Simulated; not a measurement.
# MnAs: one candidate structure, part 2 of 2

Where does MnAs go from the start given, structure listed in a database for this formula (P6_3/mmc, No. 194)?

DFT PBE, scalar-relativistic, plane waves, PAW. Earlier steps stand in the parts before.

### Step 5. Results

The summary covers parts 1 to 2. Changes of volume or cell count from the first structure of part 1.

Formation energies count from the elements, computed with the same settings in runs not shown here.

```
                          quantity                                                                       value
                              cell  a = 3.655 Å, b = 3.655 Å, c = 5.502 Å, α = 90.00°, β = 90.00°, γ = 120.00°
                       space group                                                          P6_3/mmc (No. 194)
                            volume                                                               15.92 Å³/atom
                   gap on the mesh                                                                none (metal)
formation energy from the elements                                                              -0.213 eV/atom
                    largest moment                                                                     2.85 μB
```

In words: The space group stayed P6_3/mmc, and from the first guess the volume went from 17.38 to 15.92 Å³/atom. With -0.21 eV/atom it lies under the elements, which doesn't yet make it stable against other compounds of them.

Cost: 4 timed runs behind this (inputs of 4 atoms; 1 unconverged or failed) lasted 11 s to 5.5 min of wall time each, on one thread of Arm Neoverse V2. Among them: PBE single point, 11 s; PBE cell relaxation (2 runs), 31 s to 2.1 min each. Launch command: `dft run input.yaml --threads 1 --pin off --max-ram 2560MiB --backend cpu --events-out ev --progress --plain --runs-dir out`. Each time covers all that its run computed. The hosts were shared, and the program was a development build.
